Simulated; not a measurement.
Cu3O2:

```
Cu O
1.0
    -2.02298    2.02298    3.67362
     2.02298   -2.02298    3.67362
     2.02298    2.02298   -3.67362
Cu O
3 2
Cartesian
  0.0000 0.0000 0.0000
  0.0000 2.0230 1.8368
  2.0230 0.0000 1.8368
  0.0000 2.0230 0.0000
  2.0230 0.0000 0.0000
```

The cell comes from a database or a generator and needn't be the stable form of this composition.

* Program: an electronic-structure code
* Task: relaxation of cell and atoms
* Functional: PBEsol
* Potentials or basis: built-in PAW
* Cutoff: 420 eV (not typed: the program's choice for these potentials)
* k mesh: 9 × 9 × 9
* Occupations: fermi-dirac, width 0.05 eV
* Spin: no spin polarisation

At the start: volume 12.03 Å³/atom.

Question: Where does the relaxation end?

Answer: It ends after 7 steps and the volume is 11.44 Å³/atom (-4.9 %); space group I4/mmm (No. 139, to 0.05 Å).

Step by step:
```tsv
step	energy change (eV)	largest force (eV/Å)	volume (Å³)
1	0.0000	0.0000	60.14
2	-0.0435	0.0000	58.77
3	-0.0635	0.0000	57.17
4	-0.0632	0.0000	57.31
5	-0.0557	0.0000	57.31
6	-0.0561	0.0000	57.21
7	-0.0557	0.0000	57.21
```

Final structure:
```
Cu O
1.0
    -1.98478    1.98478    3.63071
     1.98478   -1.98478    3.63071
     1.98478    1.98478   -3.63071
Cu O
3 2
Direct
  0.00000 0.00000 0.00000
  0.75000 0.25000 0.50000
  0.25000 0.75000 0.50000
  0.50000 0.00000 0.50000
  0.00000 0.50000 0.50000
```

Caveat: the plane-wave basis is chosen anew once the cell has moved, so the energies of steps on either side of that aren't comparable; the pressure holds a Pulay correction of +0.5 GPa for the finite cutoff; an odd number of electrons without spin polarisation forces a metal; a magnetic or distorted state may lie lower; the run has no spin polarisation; the PAW data sets come from PBE, with cores solved anew for the run's functional, which leaves a small shift of forces and pressure.

Timing: the PBEsol cell relaxation behind this (5 atoms in its input) took 12 s of wall time on 2 threads of AMD EPYC 9R45 (Zen 5), with a peak memory of 0.53 GiB. Command: `dft run input.yaml --threads 2 --pin off --max-ram 5632MiB --backend cpu --events-out ev --progress --plain --runs-dir out`. The host was shared, so the time is rough. The program was a development build.
